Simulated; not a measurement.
# WH+ (septet): PBE0, B3LYP, BHLYP over a scan of the distance W1–H2, def2-TZVP

How well do these functionals follow the top wave-function level for WH+ (septet) over a scan of the distance W1–H2?

Computed with an electronic-structure code, Gaussian basis. Level: def2-TZVP, all electrons in the functionals.

Plan: PBE0, B3LYP, BHLYP, at 1.629 Å; 1.821 Å; 2.059 Å; 2.209 Å; 2.495 Å; 2.835 Å; 3.300 Å; 3.835 Å; 4.556 Å; 5.679 Å; 6.877 Å.

31 further runs of the same task are left out: 29 that didn't finish, 2 set aside as unsound or not needed.

## (1) The system

The geometry derives from a PBE0/def2-TZVP stationary point (not a proven minimum). One bond is set to the value named and the two fragments are kept rigid. No spin-orbit coupling is included. Elements past krypton take def2 core potentials.

2 atoms, charge 1, spin multiplicity 7.

Atoms are counted from 1 here; the program's logs count them from 0.

Bond lengths: W1–H2 2.059 Å.

No dispersion term is added. B3LYP takes the VWN-RPA correlation.

The geometry shown and the zero of energy belong to the point 2.059 Å. The yardstick, UCCSD(T), and other wave-function levels (R restricted, U unrestricted, valence and pair active spaces) come from earlier runs.

## (2) PBE0, 1.629 Å

in.yaml

```yaml
crystal:
  periodic: [false, false, false]
  atoms:
    - {symbol: W, position_ang: [0.000000, 0.000000, 0.000000]}
    - {symbol: H, position_ang: [0.000000, 0.000000, 1.629000]}
basis:
  gaussian: {orbitals: def2-TZVP}
total_charge: 1
magnetization: {spin_polarized: true, initial_magnetization: 6}
hamiltonian: {xc: {name: PBE0}}
output: {forces: true, orbitals: {seedname: orbitals}}
```

Launch:

```console
$ dft run in.yaml --threads 1 --pin off --events-out ev --progress --plain --max-ram 2393MiB
```

What it wrote, cut to the lines that bear on the results:

```text
Functional definition: PBE0
  name "PBE0"
  cite "Adamo & Barone, J. Chem. Phys. 110, 6158 (1999) doi:10.1063/1.478522"
  cite "Perdew, Burke & Ernzerhof, Phys. Rev. Lett. 77, 3865 (1996) doi:10.1103/PhysRevLett.77.3865"
  parent pbe
[...]
424 factors; integrals over basis functions are off by at most 7.2e-4 eV
[...]
mean field -1826.87134447 eV, -67.1362836114 hartree, gradient 2.9e-5 eV, S^2 12.001253; 0 other end points of the search recorded, 0 dependent functions left out
[...]
reference -1826.87137711 eV, -67.1362848109 hartree; 10, 4 occupied and 36, 42 virtual orbitals, 424 factors
Total energy: -1826.87137711 eV, -67.1362848109 hartree
Atom 0 at     0.000000     0.000000     0.000000 Å, force     0.000000     0.000000    -4.104830 eV/Å
Atom 1 at     0.000000     0.000000     1.629000 Å, force    -0.000000    -0.000000     4.104830 eV/Å
Dipole moment:    -0.000000     0.000000     0.148937 e Å
```

Run time: 2.3 s. Hardware: 1 thread of Arm Neoverse N1, shared host.

From the report: ⟨S²⟩ of the determinant 12.001 (pure septet: 12.00).

## (3) PBE0, 1.821 Å

in.yaml

```yaml
crystal:
  periodic: [false, false, false]
  atoms:
    - {symbol: W, position_ang: [0.000000, 0.000000, 0.000000]}
    - {symbol: H, position_ang: [0.000000, 0.000000, 1.821000]}
basis:
  gaussian: {orbitals: def2-TZVP}
total_charge: 1
magnetization: {spin_polarized: true, initial_magnetization: 6}
hamiltonian: {xc: {name: PBE0}}
output: {orbitals: {seedname: orbitals}}
```

Launched as before.

What it wrote, cut to the lines that bear on the results:

```text
Functional definition: PBE0
  name "PBE0"
  cite "Adamo & Barone, J. Chem. Phys. 110, 6158 (1999) doi:10.1063/1.478522"
  cite "Perdew, Burke & Ernzerhof, Phys. Rev. Lett. 77, 3865 (1996) doi:10.1103/PhysRevLett.77.3865"
  parent pbe
[...]
444 factors; their error is unknown
[...]
mean field -1827.37668437 eV, -67.1548545103 hartree, gradient 6.4e-5 eV, S^2 12.001243; 0 other end points of the search recorded, 0 dependent functions left out
reference -1827.37671651 eV, -67.1548556915 hartree; 10, 4 occupied and 36, 42 virtual orbitals, 444 factors
Total energy: -1827.37671651 eV, -67.1548556915 hartree
```

Wall time 1.6 s (1 thread of Arm Neoverse N1, shared host).

From the report: ⟨S²⟩ of the determinant 12.001 (pure septet: 12.00).

## (4) PBE0, 2.059 Å

in.yaml

```yaml
crystal:
  periodic: [false, false, false]
  atoms:
    - {symbol: W, position_ang: [0.000000, 0.000000, 0.000000]}
    - {symbol: H, position_ang: [0.000000, 0.000000, 2.059000]}
basis:
  gaussian: {orbitals: def2-TZVP}
total_charge: 1
magnetization: {spin_polarized: true, initial_magnetization: 6}
hamiltonian: {xc: {name: PBE0}}
output: {forces: true, orbitals: {seedname: orbitals}}
```

Launched as before.

What it wrote, cut to the lines that bear on the results:

```text
Functional definition: PBE0
  name "PBE0"
  cite "Adamo & Barone, J. Chem. Phys. 110, 6158 (1999) doi:10.1063/1.478522"
  cite "Perdew, Burke & Ernzerhof, Phys. Rev. Lett. 77, 3865 (1996) doi:10.1103/PhysRevLett.77.3865"
  parent pbe
[...]
420 factors; integrals over basis functions are off by at most 1.5e-3 eV
[...]
mean field -1827.52354038 eV, -67.1602513690 hartree, gradient 8.1e-6 eV, S^2 12.001249; 4 other end points of the search recorded, 0 dependent functions left out
[...]
reference -1827.52357218 eV, -67.1602525376 hartree; 10, 4 occupied and 36, 42 virtual orbitals, 420 factors
Total energy: -1827.52357218 eV, -67.1602525376 hartree
Atom 0 at     0.000000     0.000000     0.000000 Å, force     0.000000    -0.000000     0.000369 eV/Å
Atom 1 at     0.000000     0.000000     2.059000 Å, force    -0.000000     0.000000    -0.000369 eV/Å
Dipole moment:    -0.000000     0.000000     0.269794 e Å
```

It took 2.8 s on 1 thread of Arm Neoverse N1, shared host.

From the report: ⟨S²⟩ of the determinant 12.001 (pure septet: 12.00).

## (5) PBE0, 2.209 Å

in.yaml

```yaml
crystal:
  periodic: [false, false, false]
  atoms:
    - {symbol: W, position_ang: [0.000000, 0.000000, 0.000000]}
    - {symbol: H, position_ang: [0.000000, 0.000000, 2.209000]}
basis:
  gaussian: {orbitals: def2-TZVP}
total_charge: 1
magnetization: {spin_polarized: true, initial_magnetization: 6}
hamiltonian: {xc: {name: PBE0}}
output: {orbitals: {seedname: orbitals}}
```

Same command.

What it wrote, cut to the lines that bear on the results:

```text
Functional definition: PBE0
  name "PBE0"
  cite "Adamo & Barone, J. Chem. Phys. 110, 6158 (1999) doi:10.1063/1.478522"
  cite "Perdew, Burke & Ernzerhof, Phys. Rev. Lett. 77, 3865 (1996) doi:10.1103/PhysRevLett.77.3865"
  parent pbe
[...]
444 factors; their error is unknown
[...]
mean field -1827.49099491 eV, -67.1590553450 hartree, gradient 3.0e-5 eV, S^2 12.001256; 4 other end points of the search recorded, 0 dependent functions left out
reference -1827.49102658 eV, -67.1590565090 hartree; 10, 4 occupied and 36, 42 virtual orbitals, 444 factors
Total energy: -1827.49102658 eV, -67.1590565090 hartree
```

It took 2.3 s on 1 thread of Arm Neoverse N1, shared host.

From the report: ⟨S²⟩ of the determinant 12.001 (pure septet: 12.00).

From 2.059 Å: +0.8 kcal/mol.

## (6) PBE0, 2.495 Å

in.yaml

```yaml
crystal:
  periodic: [false, false, false]
  atoms:
    - {symbol: W, position_ang: [0.000000, 0.000000, 0.000000]}
    - {symbol: H, position_ang: [0.000000, 0.000000, 2.495000]}
basis:
  gaussian: {orbitals: def2-TZVP}
total_charge: 1
magnetization: {spin_polarized: true, initial_magnetization: 6}
hamiltonian: {xc: {name: PBE0}}
output: {forces: true, orbitals: {seedname: orbitals}}
```

The command is unchanged.

What it wrote, cut to the lines that bear on the results:

```text
Functional definition: PBE0
  name "PBE0"
  cite "Adamo & Barone, J. Chem. Phys. 110, 6158 (1999) doi:10.1063/1.478522"
  cite "Perdew, Burke & Ernzerhof, Phys. Rev. Lett. 77, 3865 (1996) doi:10.1103/PhysRevLett.77.3865"
  parent pbe
[...]
420 factors; integrals over basis functions are off by at most 7.2e-4 eV
[...]
mean field -1827.34317549 eV, -67.1536230815 hartree, gradient 2.0e-5 eV, S^2 12.001269; 4 other end points of the search recorded, 0 dependent functions left out
[...]
reference -1827.34320736 eV, -67.1536242529 hartree; 10, 4 occupied and 36, 42 virtual orbitals, 420 factors
Total energy: -1827.34320736 eV, -67.1536242529 hartree
Atom 0 at     0.000000     0.000000     0.000000 Å, force    -0.000000     0.000000     0.563612 eV/Å
Atom 1 at     0.000000     0.000000     2.495000 Å, force     0.000000    -0.000000    -0.563612 eV/Å
Dipole moment:    -0.000000     0.000000     0.300922 e Å
```

Run time: 3.2 s. Hardware: 1 thread of Arm Neoverse N1, shared host.

From the report: ⟨S²⟩ of the determinant 12.001 (pure septet: 12.00).

From 2.059 Å: +4.2 kcal/mol.

## (7) PBE0, 2.835 Å

in.yaml

```yaml
crystal:
  periodic: [false, false, false]
  atoms:
    - {symbol: W, position_ang: [0.000000, 0.000000, 0.000000]}
    - {symbol: H, position_ang: [0.000000, 0.000000, 2.835000]}
basis:
  gaussian: {orbitals: def2-TZVP}
total_charge: 1
magnetization: {spin_polarized: true, initial_magnetization: 6}
hamiltonian: {xc: {name: PBE0}}
output: {orbitals: {seedname: orbitals}}
```

Same command.

What it wrote, cut to the lines that bear on the results:

```text
Functional definition: PBE0
  name "PBE0"
  cite "Adamo & Barone, J. Chem. Phys. 110, 6158 (1999) doi:10.1063/1.478522"
  cite "Perdew, Burke & Ernzerhof, Phys. Rev. Lett. 77, 3865 (1996) doi:10.1103/PhysRevLett.77.3865"
  parent pbe
[...]
444 factors; their error is unknown
[...]
mean field -1827.17389080 eV, -67.1474019838 hartree, gradient 5.2e-6 eV, S^2 12.001285; 2 other end points of the search recorded, 0 dependent functions left out
reference -1827.17392382 eV, -67.1474031974 hartree; 10, 4 occupied and 36, 42 virtual orbitals, 444 factors
Total energy: -1827.17392382 eV, -67.1474031974 hartree
```

It took 5.5 s on 1 thread of Arm Neoverse N1, shared host.

From the report: ⟨S²⟩ of the determinant 12.001 (pure septet: 12.00).

From 2.059 Å: +8.1 kcal/mol.

## (8) PBE0, 3.300 Å

Edit in.yaml of step 7 so:

```diff
@@ -4,3 +4,3 @@
     - {symbol: W, position_ang: [0.000000, 0.000000, 0.000000]}
-    - {symbol: H, position_ang: [0.000000, 0.000000, 2.835000]}
+    - {symbol: H, position_ang: [0.000000, 0.000000, 3.300000]}
 basis:
```

Same command.

What it wrote, cut to the lines that bear on the results:

```text
Functional definition: PBE0
  name "PBE0"
  cite "Adamo & Barone, J. Chem. Phys. 110, 6158 (1999) doi:10.1063/1.478522"
  cite "Perdew, Burke & Ernzerhof, Phys. Rev. Lett. 77, 3865 (1996) doi:10.1103/PhysRevLett.77.3865"
  parent pbe
[...]
444 factors; their error is unknown
[...]
mean field -1827.04272184 eV, -67.1425816136 hartree, gradient 8.1e-7 eV, S^2 12.001294; 4 other end points of the search recorded, 0 dependent functions left out
reference -1827.04275595 eV, -67.1425828670 hartree; 10, 4 occupied and 36, 42 virtual orbitals, 444 factors
Total energy: -1827.04275595 eV, -67.1425828670 hartree
```

It took 9.5 s on 1 thread of Arm Neoverse N1, shared host.

From the report: ⟨S²⟩ of the determinant 12.001 (pure septet: 12.00).

From 2.059 Å: +11.1 kcal/mol.

## (9) PBE0, 3.835 Å

Edit in.yaml of step 8 so:

```diff
@@ -4,3 +4,3 @@
     - {symbol: W, position_ang: [0.000000, 0.000000, 0.000000]}
-    - {symbol: H, position_ang: [0.000000, 0.000000, 3.300000]}
+    - {symbol: H, position_ang: [0.000000, 0.000000, 3.835000]}
 basis:
```

The command is unchanged.

What it wrote, cut to the lines that bear on the results:

```text
Functional definition: PBE0
  name "PBE0"
  cite "Adamo & Barone, J. Chem. Phys. 110, 6158 (1999) doi:10.1063/1.478522"
  cite "Perdew, Burke & Ernzerhof, Phys. Rev. Lett. 77, 3865 (1996) doi:10.1103/PhysRevLett.77.3865"
  parent pbe
[...]
444 factors; their error is unknown
[...]
mean field -1826.98983449 eV, -67.1406380394 hartree, gradient 9.7e-6 eV, S^2 12.001256; 6 other end points of the search recorded, 0 dependent functions left out
reference -1826.98986863 eV, -67.1406392939 hartree; 10, 4 occupied and 36, 42 virtual orbitals, 444 factors
Total energy: -1826.98986863 eV, -67.1406392939 hartree
```

Run time: 12 s. Hardware: 1 thread of Arm Neoverse N1, shared host.

From the report: ⟨S²⟩ of the determinant 12.001 (pure septet: 12.00).

From 2.059 Å: +12.3 kcal/mol.

## (10) PBE0, 4.556 Å

in.yaml

```yaml
crystal:
  periodic: [false, false, false]
  atoms:
    - {symbol: W, position_ang: [0.000000, 0.000000, 0.000000]}
    - {symbol: H, position_ang: [0.000000, 0.000000, 4.556000]}
basis:
  gaussian: {orbitals: def2-TZVP}
total_charge: 1
magnetization: {spin_polarized: true, initial_magnetization: 6}
hamiltonian: {xc: {name: PBE0}}
output: {forces: true, orbitals: {seedname: orbitals}}
```

Same command.

What it wrote, cut to the lines that bear on the results:

```text
Functional definition: PBE0
  name "PBE0"
  cite "Adamo & Barone, J. Chem. Phys. 110, 6158 (1999) doi:10.1063/1.478522"
  cite "Perdew, Burke & Ernzerhof, Phys. Rev. Lett. 77, 3865 (1996) doi:10.1103/PhysRevLett.77.3865"
  parent pbe
[...]
420 factors; integrals over basis functions are off by at most 3.9e-4 eV
[...]
mean field -1826.96496360 eV, -67.1397240510 hartree, gradient 7.0e-10 eV, S^2 12.001262; 8 other end points of the search recorded, 0 dependent functions left out
[...]
reference -1826.96499907 eV, -67.1397253546 hartree; 10, 4 occupied and 36, 42 virtual orbitals, 420 factors
Total energy: -1826.96499907 eV, -67.1397253546 hartree
Atom 0 at     0.000000     0.000000     0.000000 Å, force    -0.000000    -0.000000     0.021180 eV/Å
Atom 1 at     0.000000     0.000000     4.556000 Å, force     0.000000     0.000000    -0.021180 eV/Å
Dipole moment:     0.000000     0.000000     0.000395 e Å
```

It took 21 s on 1 thread of Arm Neoverse N1, shared host.

From the report: ⟨S²⟩ of the determinant 12.001 (pure septet: 12.00).

From 2.059 Å: +12.9 kcal/mol.

## (11) PBE0, 5.679 Å

in.yaml

```yaml
crystal:
  periodic: [false, false, false]
  atoms:
    - {symbol: W, position_ang: [0.000000, 0.000000, 0.000000]}
    - {symbol: H, position_ang: [0.000000, 0.000000, 5.679000]}
basis:
  gaussian: {orbitals: def2-TZVP}
total_charge: 1
magnetization: {spin_polarized: true, initial_magnetization: 6}
hamiltonian: {xc: {name: PBE0}}
output: {orbitals: {seedname: orbitals}}
```

Same command.

What it wrote, cut to the lines that bear on the results:

```text
Functional definition: PBE0
  name "PBE0"
  cite "Adamo & Barone, J. Chem. Phys. 110, 6158 (1999) doi:10.1063/1.478522"
  cite "Perdew, Burke & Ernzerhof, Phys. Rev. Lett. 77, 3865 (1996) doi:10.1103/PhysRevLett.77.3865"
  parent pbe
[...]
444 factors; their error is unknown
[...]
mean field -1826.95301502 eV, -67.1392849486 hartree, gradient 6.3e-6 eV, S^2 12.001264; 8 other end points of the search recorded, 0 dependent functions left out
reference -1826.95305297 eV, -67.1392863436 hartree; 10, 4 occupied and 36, 42 virtual orbitals, 444 factors
Total energy: -1826.95305297 eV, -67.1392863436 hartree
```

It took 20 s on 1 thread of Arm Neoverse N1, shared host.

From the report: ⟨S²⟩ of the determinant 12.001 (pure septet: 12.00).

From 2.059 Å: +13.2 kcal/mol.

The fields below are evaluated on a grid from the run's orbitals.

Frontier orbitals at PBE0/def2-TZVP (alpha spin), with the share of their density that lies nearest to each atom:

```csv
orbital,energy (eV),lies on
HOMO,-11.73,H2 99 %
LUMO,-10.98,W1 99 %
```

ELF in a plane through or near 2 of the atoms.

Values, 10 rows by 14 columns:
```
0.00 0.00 0.01 0.05 0.03 0.00 0.00 0.00 0.00 0.00 0.00 0.00 0.00 0.00
0.00 0.03 0.17 0.27 0.24 0.07 0.00 0.00 0.00 0.00 0.04 0.02 0.00 0.00
0.00 0.10 0.29 0.35 0.34 0.17 0.01 0.00 0.00 0.17 0.74 0.55 0.01 0.00
0.00 0.14 0.29 0.50 0.40 0.20 0.04 0.00 0.01 0.95 1.00 1.00 0.40 0.00
0.01 0.10 0.28 0.70 0.71 0.13 0.05 0.00 0.07 1.00 1.00 1.00 0.91 0.01
0.01 0.09 0.29 0.11 0.74 0.11 0.05 0.00 0.09 1.00 1.00 1.00 0.94 0.01
0.01 0.12 0.28 0.75 0.56 0.16 0.05 0.00 0.03 0.99 1.00 1.00 0.74 0.00
0.00 0.13 0.31 0.37 0.36 0.21 0.03 0.00 0.00 0.65 0.99 0.96 0.11 0.00
0.00 0.07 0.26 0.34 0.32 0.14 0.01 0.00 0.00 0.05 0.47 0.30 0.00 0.00
0.00 0.01 0.07 0.15 0.12 0.02 0.00 0.00 0.00 0.00 0.00 0.00 0.00 0.00
```
The map spans 10.9 Å across and 5.2 Å up, centred on the molecule. Atoms in the plane (x, y in Å): W1 (-2.8, 0.0), H2 (2.8, 0.0).

log10 of the density (e/Å³) in the same plane.

Ten even steps from '0' (-4.0) to '9' (0.7):
```
0011222222100000000000000000
0112333333211000000111100000
0123444444321000001222210000
1234455554422100012233221000
1234556655432100012333321100
1345667765433100123444432100
2345678876543211234555543210
2355789987543211234666643210
2356799997643211245677654310
2456898797643211245788754310
2456898797643211245788754310
2356799997643211245677654310
2355789987543211234666643210
2345678876543211234555543210
1345667765433100123444432100
1234556655432100012333321100
1234455554422100012333321000
0123444444321000001222210000
0112333333210000000111100000
0011222222100000000000000000
```
The map spans 10.9 Å across and 5.2 Å up, centred on the molecule. Atoms in the plane (x, y in Å): W1 (-2.8, 0.0), H2 (2.8, 0.0).

On the surface of density 0.002 e/bohr³ the electrostatic potential runs from 2.44 to 7.60 V.

The spin density lies nearest to W1 83 %; H2 17 %.

(Part 1 of 3 ends here.)
